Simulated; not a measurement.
# Rb2SnF6: the cost of one run

Computed with an electronic-structure code (DFT PBE, scalar-relativistic, plane waves, PAW, unless a step's input says otherwise).

1 further run of the same task is left out (it didn't finish).

**1. Starting point**

Symmetry: P-3m1, No. 164, trigonal system. Conventional cell: a = 6.031 Å, b = 6.031 Å, c = 4.786 Å, α = 90.00°, β = 90.00°, γ = 120.00°. Rb (site symmetry 3m) is surrounded by 12 F at 2.90 to 3.12 Å. Around Sn (site symmetry -3m) lie 6 F at 1.98 Å. 

Coordinates:

```
Rb Sn F
1.0
     6.03078    0.00000    0.00000
    -3.01539    5.22281    0.00000
     0.00000    0.00000    4.78620
Rb Sn F
2 1 6
Cartesian
  0.0000 3.4819 1.4456
  3.0154 1.7409 3.3406
  0.0000 0.0000 0.0000
  4.5964 0.8281 1.0905
  -1.5810 4.3947 3.6957
  3.0154 3.5665 1.0905
  0.0000 1.6563 3.6957
  1.4344 0.8281 1.0905
  1.5810 4.3947 3.6957
```

This is candidate A: structure listed in a database for this formula (P-3m1, No. 164).

(A quick probe on a coarse mesh, which set the mesh and smearing, is not shown.)

**3. The relaxation (candidate A)**

Input file input.yaml:

```yaml
crystal:
  lattice:
    - [6.0307758106, 0.0, 0.0]
    - [-3.0153879053, 5.2228050565, 0.0]
    - [0.0, 0.0, 4.7861967097]
  atoms:
    - { symbol: Rb, position: [0.33333333, 0.66666667, 0.30204338] }
    - { symbol: Rb, position: [0.66666667, 0.33333333, 0.69795662] }
    - { symbol: Sn, position: [0.0, 0.0, 0.0] }
    - { symbol: F, position: [0.84143739, 0.15856261, 0.22785202] }
    - { symbol: F, position: [0.15856261, 0.84143739, 0.77214798] }
    - { symbol: F, position: [0.84143739, 0.68287478, 0.22785202] }
    - { symbol: F, position: [0.15856261, 0.31712522, 0.77214798] }
    - { symbol: F, position: [0.31712522, 0.15856261, 0.22785202] }
    - { symbol: F, position: [0.68287478, 0.84143739, 0.77214798] }
basis:
  ecutwfc: 420
kpoints:
  mp_grid: { grid: [6, 6, 6] }
hamiltonian:
  xc: pbe
scf:
  occupations: { method: gaussian, width: 0.02 }
output:
  forces: true
  stress: true
  eigenvalues: true
relax:
  adjacent_minimum: "off"
  f_tol: 0.01
  max_steps: 80
  cell: { stress_tol: 0.05 }
```

Launch:

```bash
dft run input.yaml --threads 1 --pin off --max-ram 2560MiB --backend cpu --events-out ev --progress --plain --runs-dir out
```

What time and memory should one allow on 1 thread of Arm Neoverse V1, shared host?

About 3.2 min, with a peak of 0.52 GiB.
